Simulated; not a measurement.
# AsBr− (doublet): correlated methods under varied settings at distance As1–Br2 = 2.632 Å, part 2 of 2

Gaussian basis; the settings change from run to run. Earlier steps stand in the parts before.

## (8) BCCD on ROHF/cc-pVDZ

Contents of in.yaml:

```yaml
crystal:
  periodic: [false, false, false]
  atoms:
    - {symbol: As, position_ang: [0.000000, 0.000000, 0.000000]}
    - {symbol: Br, position_ang: [0.000000, 0.000000, 2.632000]}
basis:
  gaussian: {orbitals: cc-pVDZ, point_charges: [{charge: 0.50, position_ang: [2.577, 0.867, -0.059]}]}
total_charge: -1
magnetization: {spin_polarized: false, initial_magnetization: 1}
correlation: {method: bccd, electrons: outside_noble_gas, diis_vectors: 4}
scf: {lower_state_search: full}
output: {forces: true}
```

Run with:

```console
$ dft run in.yaml --threads 1 --pin off --events-out ev --progress --plain --max-ram 2393MiB
```

Output:

```text
Functional definition: HF
  name "HF"
  cite "Fock, Z. Phys. 61, 126 (1930) doi:10.1007/BF01340294"
  parent pbe
  exchange = exact_x
  correlation = 0
646 factors; integrals over basis functions are off by at most 8.9e-4 eV
mean field evaluation 1: about -130795.7384 eV, gradient 1.2e1 eV
mean field evaluation 2: about -130795.7419 eV, gradient 1.2e1 eV
mean field evaluation 4: about -130796.4542 eV, gradient 8.2e-1 eV
mean field evaluation 8: about -130796.4595 eV, gradient 7.4e-4 eV
mean field evaluation 16: about -130796.2128 eV, gradient 1.3e0 eV
mean field evaluation 32: about -130796.0884 eV, gradient 8.5e-1 eV
mean field evaluation 64: about -130791.1656 eV, gradient 1.0e1 eV
mean field evaluation 96: about -130794.0994 eV, gradient 1.6e0 eV
mean field evaluation 128: about -130794.1467 eV, gradient 8.5e-1 eV
mean field evaluation 160: about -130794.1619 eV, gradient 1.7e-3 eV
mean field evaluation 192: about -130793.2583 eV, gradient 1.1e-1 eV
mean field evaluation 224: about -130794.1619 eV, gradient 3.5e-3 eV
mean field evaluation 256: about -130791.9832 eV, gradient 1.4e-2 eV
mean field -130796.45948883 eV, -4806.6812291901 hartree, gradient 4.3e-6 eV, S^2 0.750000; 13 other end points of the search recorded, 0 dependent functions left out
mean field evaluation 288: about -130795.9834 eV, gradient 3.0e0 eV
mean field evaluation 320: about -130796.0715 eV, gradient 5.0e-2 eV
determinant -130796.45948883 eV, -4806.6812291901 hartree, with singles and doubles -130802.44714186 eV, -4806.9012713803 hartree
determinant -130795.98019464 eV, -4806.6636154535 hartree, with singles and doubles -130801.99154145 eV, -4806.8845283742 hartree
determinant -130794.16188720 eV, -4806.5967938874 hartree, with singles and doubles -130800.28574619 eV, -4806.8218415544 hartree
determinant -130793.25843324 eV, -4806.5635925667 hartree, with singles and doubles -130799.49858743 eV, -4806.7929140035 hartree
determinant -130796.45948883 eV, -4806.6812291901 hartree, with singles and doubles -130802.44710770 eV, -4806.9012701249 hartree
determinant -130795.98019464 eV, -4806.6636154535 hartree, with singles and doubles -130801.99154466 eV, -4806.8845284918 hartree
28 core orbitals not correlated: weight in the atoms' cores, before any rotation towards them, 1.000 or more for the frozen orbitals, at most 0.000 for the correlated occupied ones
reference -130796.45948883 eV, -4806.6812291901 hartree; 7, 6 occupied and 19, 20 virtual orbitals, 646 factors
second order -5.25949188 eV of doubles, -0.05803344 eV of singles
cycle   1  -5.98340833 eV  change    4.2e-3 eV  update   8.4e-3
cycle   2  -5.98186702 eV  change    1.5e-3 eV  update   1.9e-3
cycle   3  -5.98193589 eV  change   -6.9e-5 eV  update   1.0e-3
cycle   4  -5.98156718 eV  change    3.7e-4 eV  update   4.9e-4
cycle   5  -5.98170199 eV  change   -1.3e-4 eV  update   2.3e-4
cycle   6  -5.98171884 eV  change   -1.7e-5 eV  update   1.1e-4
cycle   7  -5.98171687 eV  change    2.0e-6 eV  update   4.6e-5
cycle   8  -5.98171569 eV  change    1.2e-6 eV  update   1.8e-5
cycle   9  -5.98171023 eV  change    5.5e-6 eV  update   8.1e-6
cycle  10  -5.98171058 eV  change   -3.6e-7 eV  update   4.6e-6
cycle  11  -5.98170949 eV  change    1.1e-6 eV  update   3.4e-6
cycle  12  -5.98170978 eV  change   -2.9e-7 eV  update   2.5e-6
cycle  13  -5.98170964 eV  change    1.4e-7 eV  update   2.0e-6
cycle  14  -5.98171006 eV  change   -4.2e-7 eV  update   1.3e-6
cycle  15  -5.98170992 eV  change    1.4e-7 eV  update   6.8e-7
cycle  16  -5.98170979 eV  change    1.3e-7 eV  update   3.3e-7
cycle  17  -5.98170985 eV  change   -6.1e-8 eV  update   1.4e-7
the calculation of the forces begins
Total energy: -130802.44119868 eV, -4806.9010529725 hartree
Atom 0 at     0.000000     0.000000     0.000000 Å, force     0.958784     0.322571     0.829352 eV/Å
Atom 1 at     0.000000     0.000000     2.632000 Å, force     0.114890     0.038653    -0.971275 eV/Å
Dipole moment:    -0.181990    -0.061228     0.239745 e Å
```

Wall time 9 s (1 thread of AMD EPYC 9R45, shared host).

From the report: correlation -5.9817 eV; largest double amplitude 0.09.

## (9) CCSD/cc-pVTZ-DK

Contents of in.yaml:

```yaml
crystal:
  periodic: [false, false, false]
  atoms:
    - {symbol: As, position_ang: [0.000000, 0.000000, 0.000000]}
    - {symbol: Br, position_ang: [0.000000, 0.000000, 2.632000]}
basis:
  gaussian: {orbitals: cc-pVTZ-DK}
total_charge: -1
magnetization: {spin_polarized: false, initial_magnetization: 1}
hamiltonian: {xc: {name: r2SCAN}, pseudopotentials: {relativity: none}}
correlation: {method: ccsd, electrons: outside_noble_gas}
output: {forces: true}
```

The command is unchanged.

Output:

```text
Functional definition: r2SCAN
  name "r2SCAN"
  cite "Furness, Kaplan, Ning, Perdew & Sun, J. Phys. Chem. Lett. 11, 8208 (2020) doi:10.1021/acs.jpclett.0c02405"
  cite "Furness, Kaplan, Ning, Perdew & Sun, J. Phys. Chem. Lett. 11, 9248 (2020) doi:10.1021/acs.jpclett.0c03077"
  parent r2scan
  parameter k0 = 0.174
  parameter k1 = 0.065
  parameter a1 = 4.9479
  exchange = r2scan_x(k0 = k0, k1 = k1, a1 = a1)
  correlation = r2scan_c
573 factors; integrals over basis functions are off by at most 6.3e-4 eV
mean field evaluation 1: about -129879.1394 eV, gradient 3.4e1 eV
mean field evaluation 2: about -129879.1359 eV, gradient 3.4e1 eV
mean field evaluation 4: about -129882.4890 eV, gradient 6.1e0 eV
mean field evaluation 8: about -129882.5198 eV, gradient 2.9e0 eV
mean field evaluation 16: about -129882.5571 eV, gradient 4.3e-4 eV
mean field evaluation 32: about -129878.0548 eV, gradient 1.2e1 eV
mean field -129882.55708867 eV, -4773.0959354495 hartree, gradient 2.0e-6 eV, S^2 0.750000; 3 other end points of the search recorded, 0 dependent functions left out
mean field evaluation 64: about -129785.3635 eV, gradient 2.7e-4 eV
mean field evaluation 96: about -129785.3026 eV, gradient 1.9e0 eV
28 core orbitals not correlated: weight in the atoms' cores, before any rotation towards them, 1.000 or more for the frozen orbitals, at most 0.000 for the correlated occupied ones
reference -129784.55703473 eV, -4769.4944998938 hartree; 7, 6 occupied and 51, 52 virtual orbitals, 573 factors
second order -7.56633410 eV of doubles, -0.30278330 eV of singles
cycle   1  -8.22921414 eV  change   -3.7e-1 eV  update   7.7e-2
cycle   2  -8.41072556 eV  change   -1.8e-1 eV  update   3.1e-2
cycle   3  -8.48360042 eV  change   -7.3e-2 eV  update   1.1e-2
cycle   4  -8.48442714 eV  change   -8.3e-4 eV  update   4.1e-3
cycle   5  -8.48464786 eV  change   -2.2e-4 eV  update   1.7e-3
cycle   6  -8.48472556 eV  change   -7.8e-5 eV  update   6.0e-4
cycle   7  -8.48480299 eV  change   -7.7e-5 eV  update   1.5e-4
cycle   8  -8.48484557 eV  change   -4.3e-5 eV  update   6.6e-5
cycle   9  -8.48484155 eV  change    4.0e-6 eV  update   2.8e-5
cycle  10  -8.48483424 eV  change    7.3e-6 eV  update   1.4e-5
cycle  11  -8.48484008 eV  change   -5.8e-6 eV  update   4.7e-6
cycle  12  -8.48483988 eV  change    2.0e-7 eV  update   1.8e-6
cycle  13  -8.48484049 eV  change   -6.1e-7 eV  update   6.6e-7
the calculation of the forces begins
WARN: the results are in doubt because the basis set is contracted for relativity, which is off
Total energy: -129793.04187522 eV, -4769.8063120306 hartree
Atom 0 at     0.000000     0.000000     0.000000 Å, force     0.000000    -0.000000     1.520157 eV/Å
Atom 1 at     0.000000     0.000000     2.632000 Å, force    -0.000000     0.000000    -1.520157 eV/Å
Dipole moment:     0.000000    -0.000000     0.109599 e Å
In doubt: the basis set is contracted for relativity, which is off
```

Run time: 19 s. Hardware: 1 thread of AMD EPYC 9R45, shared host; peak memory 0.34 GiB.

From the report: correlation -8.4848 eV; T1 0.018; largest double amplitude 0.07. The orbitals are Kohn-Sham ones, so correlation energy and T1 don't compare with those on Hartree-Fock orbitals. The program marks this result as in doubt; its last lines say why.

## (10) NEVPT2(3,9)/6-31G

Contents of in.yaml:

```yaml
crystal:
  periodic: [false, false, false]
  atoms:
    - {symbol: As, position_ang: [0.000000, 0.000000, 0.000000]}
    - {symbol: Br, position_ang: [0.000000, 0.000000, 2.632000]}
basis:
  gaussian: {orbitals: 6-31G}
total_charge: -1
magnetization: {spin_polarized: false, initial_magnetization: 1}
correlation: {method: sc_nevpt2, electrons: outside_noble_gas, active_space: {window: {electrons: 3, orbitals: 9}}}
accuracy: high
scf: {lower_state_search: full}
```

The command is unchanged.

Output:

```text
Functional definition: HF
  name "HF"
  cite "Fock, Z. Phys. 61, 126 (1930) doi:10.1007/BF01340294"
  parent pbe
  exchange = exact_x
  correlation = 0
824 factors; integrals over basis functions are off by at most 4.8e-9 eV
mean field evaluation 1: about -130775.7968 eV, gradient 1.3e1 eV
mean field evaluation 2: about -130775.8144 eV, gradient 1.3e1 eV
mean field evaluation 4: about -130776.4928 eV, gradient 1.1e0 eV
mean field evaluation 8: about -130776.5006 eV, gradient 1.3e-4 eV
mean field evaluation 16: about -130776.3343 eV, gradient 3.8e0 eV
mean field evaluation 32: about -130751.3511 eV, gradient 1.4e1 eV
mean field evaluation 64: about -130774.6071 eV, gradient 1.2e0 eV
mean field evaluation 96: about -130772.6228 eV, gradient 7.9e-8 eV
mean field evaluation 128: about -130774.4314 eV, gradient 4.0e-6 eV
mean field evaluation 160: about -130774.4314 eV, gradient 5.6e-8 eV
mean field evaluation 192: about -130772.5133 eV, gradient 3.1e0 eV
mean field -130776.50063953 eV, -4805.9477550069 hartree, gradient 7.7e-8 eV, S^2 0.750000; 10 other end points of the search recorded, 0 dependent functions left out
reference -130776.50063953 eV, -4805.9477550069 hartree; 35, 34 occupied and 23, 24 virtual orbitals, 824 factors
state -130776.91083278 eV, -4805.9628293307 hartree
state -130776.91083278 eV, -4805.9628293307 hartree; corrected -130778.15604484 eV, -4806.0085900300 hartree
WARN: 1 active orbitals are nearly empty or full. The corrections depend on them more than the energy does, and are more stable in an active space without them
Total energy: -130778.15604484 eV, -4806.0085900300 hartree
```

Run time: 22 s. Hardware: 1 thread of AMD EPYC 9R45, shared host.

From the report: 164 determinants; active occupations 1.98, 1.00, 0.02, 0.00, 0.00, 0.00, 0.00, 0.00, 0.00. The report marks this result as in doubt.

## (11) The runs in one table

Where basis and cores are those of an earlier UCCSDT(Q)/aug-cc-pVDZ run (-130801.0914 eV), and the state is the same kind, the miss against it is given. † marks a result that the program doubts.

| level | correlated | functions | energy (eV) | from UCCSDT(Q) (meV) | time |
| --- | --- | --- | --- | --- | --- |
| NEVPT2(3,3)/6-31G | outside noble gas | 58 | -130778.5240 |  | 2.8 s |
| NEVPT2(1,2)/cc-pVDZ † | outside noble gas | 54 | -130799.0362 |  | 2.9 s |
| MP2 on UHF/STO-3G | all | 36 | -129357.6800 |  | 0.51 s |
| BCCD on ROHF/6-31G* | outside noble gas | 70 | -130785.2028 |  | 7.5 s |
| MP2 on ROHF/aug-cc-pVDZ | outside noble gas | 72 | -130800.1180 | 973.4 | 1 s |
| MP2 on UHF/aug-cc-pVDZ | outside noble gas | 72 | -130800.0153 | 1076.1 | 16 s |
| BCCD on ROHF/cc-pVDZ (beside a point charge) | outside noble gas | 54 | -130802.4412 |  | 9 s |
| CCSD/cc-pVTZ-DK (on r2SCAN orbitals) † | outside noble gas | 86 | -129793.0419 |  | 19 s |
| NEVPT2(3,9)/6-31G † | outside noble gas | 58 | -130778.1560 |  | 22 s |

## (12) What came out

What follows sums up all 2 parts.

| quantity | value |
| --- | --- |
| runs | 9 |
| quickest | MP2 on UHF/STO-3G, 0.51 s |
| slowest | NEVPT2(3,9)/6-31G †, 22 s |

**Reading.** Total energies in different bases, with other cores or another treatment of relativity can't be set against each other. NEVPT2(3,9)/6-31G † took 43 times as long as MP2 on UHF/STO-3G; the jobs differ in more than the method. Among the correlated runs with a miss given, it spans +973 to +1076 meV.
